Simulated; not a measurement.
# InSe: energy landscapes

This session takes InSe and sets out to compute the harmonic modes and freeze in mode 4 at growing amplitude.

Method: DFT PBE, scalar-relativistic, plane waves, PAW.

2 further runs of the same task are left out: 2 set aside as unsound or not needed. Runs told in other sessions of the task aren't counted.

### Step 1. Starting point

It takes space group P6_3/mmc (No. 194, hexagonal). The conventional cell has a = 4.090 Å, b = 4.090 Å, c = 18.403 Å, α = 90.00°, β = 90.00°, γ = 120.00°. In (site symmetry 3m) has 3 Se at 2.68 Å and 1 In at 2.83 Å in its first shell of neighbours. Se (site symmetry 3m) has 3 In at 2.68 Å in its first shell of neighbours.

As a file:

```
In Se
1.0
     4.08963    0.00000    0.00000
    -2.04481    3.54172    0.00000
     0.00000    0.00000   18.40302
In Se
4 4
Direct
  0.33333 0.66667 0.17323
  0.66667 0.33333 0.67323
  0.33333 0.66667 0.32677
  0.66667 0.33333 0.82677
  0.33333 0.66667 0.60417
  0.66667 0.33333 0.10417
  0.33333 0.66667 0.89583
  0.66667 0.33333 0.39583
```

This cell was relaxed beforehand with the same method: volume 33.32 Å³/atom, gap on the mesh 0.70 eV.

### Step 2. The reference cell

Reference values: F = -44271.9028 eV; pressure 0.00 GPa; largest force 0.002 eV/Å; gap on the mesh 0.70 eV. It was computed beforehand with the settings of the runs below.

### Step 3. Harmonic modes of this cell

File input.yaml:

```yaml
crystal:
  lattice:
    - [4.0896281528, 0.0, 0.0]
    - [-2.0448140764, 3.5417218723, 0.0]
    - [0.0, 0.0, 18.4030154959]
  atoms:
    - { symbol: In, position: [0.3333333333, 0.6666666667, 0.173233541] }
    - { symbol: In, position: [0.6666666667, 0.3333333333, 0.673233541] }
    - { symbol: In, position: [0.3333333333, 0.6666666667, 0.326766459] }
    - { symbol: In, position: [0.6666666667, 0.3333333333, 0.826766459] }
    - { symbol: Se, position: [0.3333333333, 0.6666666667, 0.6041695146] }
    - { symbol: Se, position: [0.6666666667, 0.3333333333, 0.1041695146] }
    - { symbol: Se, position: [0.3333333333, 0.6666666667, 0.8958304854] }
    - { symbol: Se, position: [0.6666666667, 0.3333333333, 0.3958304854] }
basis:
  ecutwfc: 420
kpoints:
  mp_grid: { grid: [12, 12, 2] }
hamiltonian:
  xc: pbe
scf:
  occupations: { method: gaussian, width: 0.05 }
output:
  eigenvalues: true
phonons:
  method: fd
  supercell: [1, 1, 1]
  amplitude: 0.02
  eigenvectors: true
  dielectric: false
```

Launch:

```
$ dft run input.yaml --threads 2 --pin off --max-ram 5120MiB --backend cpu --events-out ev --progress --plain --runs-dir out
```

Standard output, cut to the lines that bear on the results:

```text
Warning: RAYON_NUM_THREADS=2 ignored (pool sized by the plan → 2); use --threads N
[...]
Pseudopotentials: kind: paw
Pseudopotential: In, paw, valence charge 13, recommended cutoff 420 eV (normal), In.paw
Pseudopotential: Se, paw, valence charge 16, recommended cutoff 420 eV (normal), Se.paw
Functional definition: PBE
[...]
Crystal: 8 atoms, lattice volume = 266.555 Å³
Basis set: ecut = 420 eV, 5161 PW (Γ), exchange–correlation on 60×60×250 points (8 copies of the dense FFT grid, shifted against one another)
Bands: 70, of which v1, the nominal top of the filled ones, is band 58 counted from 1 (57 counted from 0)
Symmetry: 24 space group operations
k-points: 38 of 288
[...]
SCF iter   1: F=—  HF=-44271.906633 eV  |F-HF|=—  |Δ(HF+E_count)|=         —  Δρ=1.67e-3  dr2=9.84e-3  ethr=1.77e-3  ⟨swp⟩=6.1  Hψ=10146  notcnv=0
[...]
Symmetry: 2 space group operations
[...]
SCF iter   7: F=-44271.901814 eV  HF=-44271.901814 eV  |F-HF|=0.00e0  |Δ(HF+E_count)|=  1.60e-10  Δρ=7.71e-8  dr2=3.74e-11  ethr=1.00e-12  ⟨swp⟩=4.0  Hψ=21176  notcnv=0
[...]
SCF converged after 8 iterations
Free energy (F): -44271.902800 eV
[...]
E sigma→0 (E₀):  -44271.902800 eV
Fermi energy:    5.780218 eV
[...]
--- Forces (eV/Å), atoms counted from 1 ---
  atom   1  In     0.00000000    -0.00000000     0.00158186
  atom   2  In    -0.00000000     0.00000000     0.00158186
  atom   3  In     0.00000000    -0.00000000    -0.00158186
  atom   4  In    -0.00000000     0.00000000    -0.00158186
  atom   5  Se     0.00000000    -0.00000000    -0.00122246
  atom   6  Se     0.00000000     0.00000000    -0.00122246
  atom   7  Se     0.00000000    -0.00000000     0.00122246
  atom   8  Se     0.00000000     0.00000000     0.00122246
[...]
--- Band table (eV; the first three rows and the last of 38) ---
[...]
--- Phonons: 4 displaced members + reference (amplitude 0.02 Å, Σ member SCF iterations 34) ---
  symmetry images taken by strict's conditions (phonons.symmetry_images: auto; settled by no image being taken that strict refuses)
  ASR residual: 2.633e-3 → 0.000e0 eV/Å²; symmetrization residual: 2.633e-3 eV/Å²
  largest component of a force at the reference: 1.6e-3 eV/Å
  ASR residual per site (eV/Å²): 2.63e-3 2.63e-3 2.63e-3 2.63e-3 2.63e-3 2.63e-3 2.63e-3 2.63e-3
  Γ frequencies (cm⁻¹): 0.00 0.00 0.00 5.43 5.43 10.63 36.34 36.34 36.60 36.60 99.72 100.37 160.14 160.14 160.20 160.20 163.96 163.96 164.01 164.01 182.85 188.44 214.70 214.79
  density of states and harmonic sums: on the 17×17×4 q-mesh, interpolated from the force constants of a 1×1×1 supercell (no non-analytic term)
  largest difference from the sums on the solved wave vectors: F 2.07e-1 eV, S 6.35e-4 and C_V 3.10e-4 eV/K
[...]
```

Wall time 4.3 min (2 threads of Arm Neoverse V2, shared host); peak memory 1.5 GiB.

Wavenumbers in cm⁻¹, from the file of eigenvectors (i: imaginary; no LO–TO term): 1: 0, 2: 0, 3: 0, 4: 5, 5: 5, 6: 11, 7: 36, 8: 36, 9: 37, 10: 37, 11: 100, 12: 100, 13: 160, 14: 160, 15: 160, 16: 160, 17: 164, 18: 164, 19: 164, 20: 164, 21: 183, 22: 188, 23: 215, 24: 215. Three modes near zero are the rigid translations.

### Step 4. The scan: freezing in a mode

Mode 4 of the phonon run on this cell, counted from the lowest, is frozen in: each atom moves by x times its row below, so x is the largest displacement.

```
atom      ux     uy     uz
 In1  -1.000  0.000  0.000
 In2   1.000  0.000  0.000
 In3  -1.000  0.000  0.000
 In4   1.000  0.000  0.000
 Se5   0.999  0.000  0.000
 Se6  -0.999  0.000  0.000
 Se7   0.999  0.000  0.000
 Se8  -0.999  0.000  0.000
```

### Step 5. x = -0.400 Å

File input.yaml:

```yaml
crystal:
  lattice:
    - [4.0896281528, 0.0, 0.0]
    - [-2.0448140764, 3.5417218723, 0.0]
    - [0.0, 0.0, 18.4030154959]
  atoms:
    - { symbol: In, position: [0.4311417367, 0.6666666667, 0.173233541] }
    - { symbol: In, position: [0.5688582633, 0.3333333333, 0.673233541] }
    - { symbol: In, position: [0.4311417367, 0.6666666667, 0.326766459] }
    - { symbol: In, position: [0.5688582633, 0.3333333333, 0.826766459] }
    - { symbol: Se, position: [0.2356715262, 0.6666666667, 0.6041695146] }
    - { symbol: Se, position: [0.7643284738, 0.3333333333, 0.1041695146] }
    - { symbol: Se, position: [0.2356715262, 0.6666666667, 0.8958304854] }
    - { symbol: Se, position: [0.7643284738, 0.3333333333, 0.3958304854] }
basis:
  ecutwfc: 420
kpoints:
  mp_grid: { grid: [12, 12, 2] }
hamiltonian:
  xc: pbe
scf:
  occupations: { method: gaussian, width: 0.05 }
output:
  forces: true
  stress: true
  eigenvalues: true
```

Launch:

```
$ dft run input.yaml --threads 2 --pin off --max-ram 5120MiB --backend cpu --events-out ev --progress --plain --runs-dir out
```

Standard output, cut to the lines that bear on the results:

```text
Warning: RAYON_NUM_THREADS=2 ignored (pool sized by the plan → 2); use --threads N
[...]
[... 4 set-up lines as earlier in the session ...]
[...]
Crystal: 8 atoms, lattice volume = 266.555 Å³
Basis set: ecut = 420 eV, 5161 PW (Γ), exchange–correlation on 60×60×250 points (8 copies of the dense FFT grid, shifted against one another)
Bands: 70, of which v1, the nominal top of the filled ones, is band 58 counted from 1 (57 counted from 0)
Symmetry: 4 space group operations
Space group: P21/m (ITA 11), of the structure as read, at distance tolerance 6.4e-5 Å
k-points: 148 of 288
[...]
SCF iter   1: F=—  HF=-44271.900535 eV  |F-HF|=—  |Δ(HF+E_count)|=         —  Δρ=1.69e-3  dr2=1.06e-2  ethr=1.77e-3  ⟨swp⟩=6.0  Hψ=39445  notcnv=0  defer=4
[...]
SCF iter   7: F=-44271.896663 eV  HF=-44271.896663 eV  |F-HF|=2.69e-8  |Δ(HF+E_count)|=   4.90e-7  Δρ=1.66e-6  dr2=8.12e-9  ethr=8.62e-11  ⟨swp⟩=8.2  Hψ=37738  notcnv=0
[...]
SCF converged after 7 iterations
Free energy (F): -44271.896663 eV
[...]
E sigma→0 (E₀):  -44271.896663 eV
Fermi energy:    5.792630 eV
[...]
--- Forces (eV/Å), atoms counted from 1 ---
  atom   1  In    -0.00450049     0.00083651     0.00576147
  atom   2  In     0.00450049    -0.00083651     0.00576147
  atom   3  In    -0.00450049     0.00083651    -0.00576147
  atom   4  In     0.00450049    -0.00083651    -0.00576147
  atom   5  Se     0.00241727     0.00540286     0.00309063
  atom   6  Se    -0.00241727    -0.00540286     0.00309063
  atom   7  Se     0.00241727     0.00540286    -0.00309063
  atom   8  Se    -0.00241727    -0.00540286    -0.00309063
[...]
--- Stress (GPa, compression-positive) ---
       -0.012546       0.018487      -0.000000
        0.018487      -0.009376      -0.000000
       -0.000000      -0.000000       0.100222
  P = ⅓ Tr σ = 0.0261 GPa (0.261 kbar)
--- Band table (eV; the first three rows and the last of 148) ---
[...]
```

Run time: 53 s. Hardware: 2 threads of Arm Neoverse V2, shared host; peak memory 1.8 GiB.

### Step 6. At x = 0.300 Å

File input.yaml:

```yaml
crystal:
  lattice:
    - [4.0896281528, 0.0, 0.0]
    - [-2.0448140764, 3.5417218723, 0.0]
    - [0.0, 0.0, 18.4030154959]
  atoms:
    - { symbol: In, position: [0.2599770308, 0.6666666667, 0.173233541] }
    - { symbol: In, position: [0.7400229692, 0.3333333333, 0.673233541] }
    - { symbol: In, position: [0.2599770308, 0.6666666667, 0.326766459] }
    - { symbol: In, position: [0.7400229692, 0.3333333333, 0.826766459] }
    - { symbol: Se, position: [0.4065796887, 0.6666666667, 0.6041695146] }
    - { symbol: Se, position: [0.5934203113, 0.3333333333, 0.1041695146] }
    - { symbol: Se, position: [0.4065796887, 0.6666666667, 0.8958304854] }
    - { symbol: Se, position: [0.5934203113, 0.3333333333, 0.3958304854] }
basis:
  ecutwfc: 420
kpoints:
  mp_grid: { grid: [12, 12, 2] }
hamiltonian:
  xc: pbe
scf:
  occupations: { method: gaussian, width: 0.05 }
output:
  forces: true
  stress: true
  eigenvalues: true
  write_density: true
  write_potential: true
  elf: true
  volumetric_format: npy
```

Launch:

```
$ dft run input.yaml --threads 2 --pin off --max-ram 5120MiB --backend cpu --events-out ev --progress --plain --runs-dir out
```

Standard output:

```text
[... 32 lines left out ...]
SCF 1 converged in 7 iterations: F = -44271.899200 eV  dr2 = 8.91e-9
SCF converged after 7 iterations
Free energy (F): -44271.899200 eV
Harris-Foulkes:  -44271.899200 eV  (|F-HF|=3.07e-8)
Internal energy: -44271.899200 eV  (E = F + TS)
E sigma→0 (E₀):  -44271.899200 eV
Fermi energy:    5.787556 eV
--- Per-component energies (eV) ---
  E_band       = -1994.083615
  E_kinetic    = 1441.125985
  E_local      = -17296.946136  (includes V_loc(G=0)·N_el)
  E_nonlocal   = -914.019465
  E_hartree    = 7950.352749
  E_xc         = -1275.339421
  E_vxc        = -786.066177  (∫ρ·V_xc dr)
  E_paw        = -24265.617341  (= ΣΔE_a)
  E_vpaw       = -338.881357  (= ΣTr[D̂ρ^β])
  E_aug_tail   = -0.002309  (compensation charges beyond the density's cutoff)
  E_ewald      = -9911.453262
  E_smearing   = -0.000000  (= −TS)
  E_closure    = 0.000000  (closes the sum)
  Σ components = -44271.899200   (vs F -44271.899200, Δ=0.00e0)
--- Forces (eV/Å), atoms counted from 1 ---
  atom   1  In     0.00352975     0.00048966     0.00405532
  atom   2  In    -0.00352975    -0.00048966     0.00405532
  atom   3  In     0.00352975     0.00048966    -0.00405532
  atom   4  In    -0.00352975    -0.00048966    -0.00405532
  atom   5  Se    -0.00215999     0.00317608     0.00125467
  atom   6  Se     0.00215999    -0.00317608     0.00125467
  atom   7  Se    -0.00215999     0.00317608    -0.00125467
  atom   8  Se     0.00215999    -0.00317608    -0.00125467
  max |Σ_I F_I| component: 4.34e-19 eV/Å
--- Stress (GPa, compression-positive) ---
       -0.013134      -0.016021      -0.000000
       -0.016021      -0.011691      -0.000000
       -0.000000      -0.000000       0.075774
  P = ⅓ Tr σ = 0.0170 GPa (0.170 kbar)
--- Band table (eV; the first three rows and the last of 148) ---
  k-point 0: bands = ["-41.6529", "-41.6529", "-41.6529", "-41.6529", "-41.6528", "-41.6528", "-41.6528", "-41.6528", "-41.6187", "-41.6187", "-41.6187", "-41.6187", "-41.6187", "-41.6187", "-41.6186", "-41.6186", "-41.6064", "-41.6064", "-41.6063", "-41.6063", "-8.9907", "-8.9907", "-8.8191", "-8.8191", "-8.8190", "-8.8189", "-8.7437", "-8.7437", "-8.7436", "-8.7436", "-8.7358", "-8.7358", "-8.7357", "-8.7356", "-8.5733", "-8.5733", "-8.5731", "-8.5730", "-8.5407", "-8.5397", "-7.4456", "-7.3834", "-7.3271", "-7.2619", "-0.2592", "-0.1396", "1.8571", "2.2316", "4.4192", "4.4479", "4.4510", "4.4822", "4.4921", "4.5213", "4.5234", "4.5564", "4.5942", "5.4448", "6.1301", "6.8667", "7.6535", "7.7005", "9.8973", "9.9106", "9.9234", "9.9410", "11.1246", "11.1391", "11.1852", "11.1967"]
  k-point 1: bands = ["-41.6529", "-41.6529", "-41.6529", "-41.6529", "-41.6528", "-41.6528", "-41.6528", "-41.6528", "-41.6187", "-41.6187", "-41.6187", "-41.6187", "-41.6187", "-41.6187", "-41.6186", "-41.6186", "-41.6064", "-41.6064", "-41.6063", "-41.6063", "-8.9907", "-8.9907", "-8.8191", "-8.8191", "-8.8190", "-8.8190", "-8.7437", "-8.7437", "-8.7436", "-8.7436", "-8.7358", "-8.7358", "-8.7357", "-8.7357", "-8.5733", "-8.5733", "-8.5731", "-8.5731", "-8.5402", "-8.5402", "-7.4224", "-7.4224", "-7.2866", "-7.2866", "-0.2023", "-0.2023", "2.0359", "2.0359", "4.4399", "4.4399", "4.4497", "4.4497", "4.5221", "4.5221", "4.5353", "4.5353", "4.9474", "4.9474", "6.5749", "6.5749", "7.6828", "7.6828", "9.9168", "9.9168", "9.9186", "9.9186", "11.1635", "11.1635", "11.1660", "11.1660"]
  k-point 2: bands = ["-41.6528", "-41.6528", "-41.6528", "-41.6528", "-41.6528", "-41.6528", "-41.6528", "-41.6528", "-41.6187", "-41.6187", "-41.6187", "-41.6187", "-41.6187", "-41.6187", "-41.6186", "-41.6186", "-41.6063", "-41.6063", "-41.6063", "-41.6063", "-8.9903", "-8.9903", "-8.8392", "-8.8386", "-8.8181", "-8.8181", "-8.7670", "-8.7663", "-8.7394", "-8.7394", "-8.7373", "-8.7373", "-8.7328", "-8.7328", "-8.5900", "-8.5895", "-8.5737", "-8.5737", "-8.5175", "-8.5172", "-7.3816", "-7.3208", "-7.2665", "-7.2028", "-0.2247", "-0.1147", "1.8558", "2.1667", "3.9886", "4.0832", "4.0855", "4.2281", "4.3539", "4.3833", "4.4364", "4.4667", "4.7512", "5.4263", "6.5707", "7.1444", "8.0105", "8.0603", "9.5089", "9.6038", "9.9807", "9.9995", "10.7861", "10.9203", "11.2664", "11.2956"]
  k-point 147: bands = ["-41.6528", "-41.6528", "-41.6528", "-41.6528", "-41.6526", "-41.6526", "-41.6526", "-41.6526", "-41.6187", "-41.6187", "-41.6187", "-41.6187", "-41.6187", "-41.6187", "-41.6187", "-41.6187", "-41.6062", "-41.6062", "-41.6062", "-41.6062", "-9.0851", "-9.0851", "-8.9894", "-8.9894", "-8.9354", "-8.9354", "-8.8163", "-8.8163", "-8.7585", "-8.7585", "-8.6806", "-8.6806", "-8.6786", "-8.6786", "-8.6302", "-8.6302", "-8.5797", "-8.5797", "-8.4214", "-8.4214", "-6.4045", "-6.4045", "-6.3394", "-6.3394", "-0.4616", "-0.4616", "0.3073", "0.3073", "2.6017", "2.6017", "3.4518", "3.4518", "3.5038", "3.5038", "3.6391", "3.6391", "4.1603", "4.1603", "7.1470", "7.1470", "7.3845", "7.3845", "9.2041", "9.2041", "9.5688", "9.5688", "10.1988", "10.1988", "12.2228", "12.2228"]
```

It took 76 s on 2 threads of Arm Neoverse V2, shared host; peak memory 1.8 GiB.

Density in a lattice plane of the grid's cell (edges 4.09 and 18.40 Å, at 0.333 of the third edge), which holds In and Se.

Values in e/Å³, 12 rows by 6 columns:
```
0.10 0.20 0.19 0.09 0.05 0.05
0.36 0.12 0.12 0.56 8.28 6.72
0.10 0.03 0.03 0.12 0.30 0.28
0.37 0.12 0.12 0.57 8.57 6.94
0.10 0.20 0.19 0.09 0.05 0.06
0.01 0.01 0.02 0.03 0.02 0.01
0.07 0.06 0.34 5.17 6.94 0.45
0.19 0.20 0.18 0.30 0.31 0.19
0.07 0.07 0.04 0.02 0.02 0.03
0.19 0.20 0.18 0.31 0.33 0.20
0.07 0.06 0.35 5.20 6.97 0.45
0.01 0.01 0.02 0.02 0.02 0.01
```
Columns run along the first of these edges and rows up along the second, over one cell in 6 and 12 even steps from the bottom left corner. Atoms in the plane (fractional): In at (0.74, 0.67), In at (0.74, 0.83), Se at (0.59, 0.10), Se at (0.59, 0.40).

ELF in the same plane.

Ten even steps from ' ' (0.01) to '@' (0.87):
```
::**++..    
==####==....
::++++::  ..
::....::....
++    ******
::....::....
::++++::  ..
==####==....
::**++..    
      ..::  
    ##@@@@%%
::::%%++--%%
::::**%%%%##
::::::::::::
==++..    ..
::::::::::::
::::**%%%%##
::::%%++--%%
    ##@@@@%%
        ..  
```
Columns run along the first of these edges and rows up along the second, over one cell in 6 and 20 even steps from the bottom left corner. Atoms in the plane (fractional): In at (0.74, 0.67), In at (0.74, 0.83), Se at (0.59, 0.10), Se at (0.59, 0.40).

Both are smooth fields of the valence electrons: close to the nuclei they are not physical.

Outside the cores ELF peaks at 0.88 beside Se, off the lines to its neighbours, 0.9 Å from Se; 0.81 on the Se–In line, 0.9 Å from Se; 0.60 between the atoms, 1.5 Å from In.

### Step 7. x = -0.200 Å

File input.yaml:

```yaml
crystal:
  lattice:
    - [4.0896281528, 0.0, 0.0]
    - [-2.0448140764, 3.5417218723, 0.0]
    - [0.0, 0.0, 18.4030154959]
  atoms:
    - { symbol: In, position: [0.382237535, 0.6666666667, 0.173233541] }
    - { symbol: In, position: [0.617762465, 0.3333333333, 0.673233541] }
    - { symbol: In, position: [0.382237535, 0.6666666667, 0.326766459] }
    - { symbol: In, position: [0.617762465, 0.3333333333, 0.826766459] }
    - { symbol: Se, position: [0.2845024297, 0.6666666667, 0.6041695146] }
    - { symbol: Se, position: [0.7154975703, 0.3333333333, 0.1041695146] }
    - { symbol: Se, position: [0.2845024297, 0.6666666667, 0.8958304854] }
    - { symbol: Se, position: [0.7154975703, 0.3333333333, 0.3958304854] }
basis:
  ecutwfc: 420
kpoints:
  mp_grid: { grid: [12, 12, 2] }
hamiltonian:
  xc: pbe
scf:
  occupations: { method: gaussian, width: 0.05 }
output:
  forces: true
  stress: true
  eigenvalues: true
  write_density: true
  write_potential: true
  elf: true
  volumetric_format: npy
```

Launch:

```
$ dft run input.yaml --threads 2 --pin off --max-ram 5120MiB --backend cpu --events-out ev --progress --plain --runs-dir out
```

Standard output, cut to the lines that bear on the results:

```text
[...]
SCF converged after 7 iterations
Free energy (F): -44271.901154 eV
[...]
E sigma→0 (E₀):  -44271.901154 eV
Fermi energy:    5.783598 eV
[...]
--- Forces (eV/Å), atoms counted from 1 ---
  atom   1  In    -0.00243029     0.00022356     0.00272062
  atom   2  In     0.00243029    -0.00022356     0.00272062
  atom   3  In    -0.00243029     0.00022356    -0.00272062
  atom   4  In     0.00243029    -0.00022356    -0.00272062
  atom   5  Se     0.00159540     0.00145697    -0.00010643
  atom   6  Se    -0.00159540    -0.00145697    -0.00010643
  atom   7  Se     0.00159540     0.00145697     0.00010643
  atom   8  Se    -0.00159540    -0.00145697     0.00010643
[...]
--- Stress (GPa, compression-positive) ---
       -0.013853       0.011749       0.000000
        0.011749      -0.013344       0.000000
        0.000000       0.000000       0.057003
  P = ⅓ Tr σ = 0.0099 GPa (0.099 kbar)
--- Band table (eV; the first three rows and the last of 148) ---
[...]
```

Wall time 78 s (2 threads of Arm Neoverse V2, shared host); peak memory 1.8 GiB.

Density in a lattice plane of the grid's cell (edges 4.09 and 18.40 Å, at 0.333 of the third edge), which holds In and Se.

Values in e/Å³, 12 rows by 6 columns:
```
 0.18  0.21  0.11  0.06  0.05  0.08
 0.13  0.11  0.27  4.98 10.07  0.88
 0.04  0.02  0.08  0.25  0.32  0.14
 0.13  0.11  0.27  5.15 10.42  0.90
 0.18  0.21  0.11  0.06  0.05  0.08
 0.01  0.01  0.01  0.01  0.03  0.02
 0.25  0.05  0.08  0.60 10.05  3.22
 0.18  0.21  0.18  0.21  0.32  0.28
 0.04  0.08  0.07  0.03  0.01  0.02
 0.18  0.20  0.18  0.21  0.34  0.29
 0.25  0.05  0.08  0.60 10.09  3.25
 0.01  0.01  0.01  0.01  0.02  0.02
```
Columns run along the first of these edges and rows up along the second, over one cell in 6 and 12 even steps from the bottom left corner. Atoms in the plane (fractional): In at (0.62, 0.67), In at (0.62, 0.83), Se at (0.72, 0.10), Se at (0.72, 0.40).

ELF in the same plane.

Ten even steps from ' ' (0.01) to '@' (0.87):
```
++**::    ..
####++....--
++++::..  ::
....::::  --
..  ++******
....::::  --
++++::..  ::
####++....--
++**::      
        ::..
**  ..%%@@@@
%%..==%%::**
++::::##%%%%
::::::::::::
::++==      
::::::::::::
++::::##%%%%
%%..==%%::**
**  ..%%@@@@
        ::  
```
Columns run along the first of these edges and rows up along the second, over one cell in 6 and 20 even steps from the bottom left corner. Atoms in the plane (fractional): In at (0.62, 0.67), In at (0.62, 0.83), Se at (0.72, 0.10), Se at (0.72, 0.40).

Both are smooth fields of the valence electrons: close to the nuclei they are not physical.

Maxima of ELF outside the ion cores: 0.88 beside Se, off the lines to its neighbours, 0.9 Å from Se; 0.81 on the Se–In line, 0.9 Å from Se; 0.60 between the atoms, 1.5 Å from In.

(Part 1 of 2 ends here.)
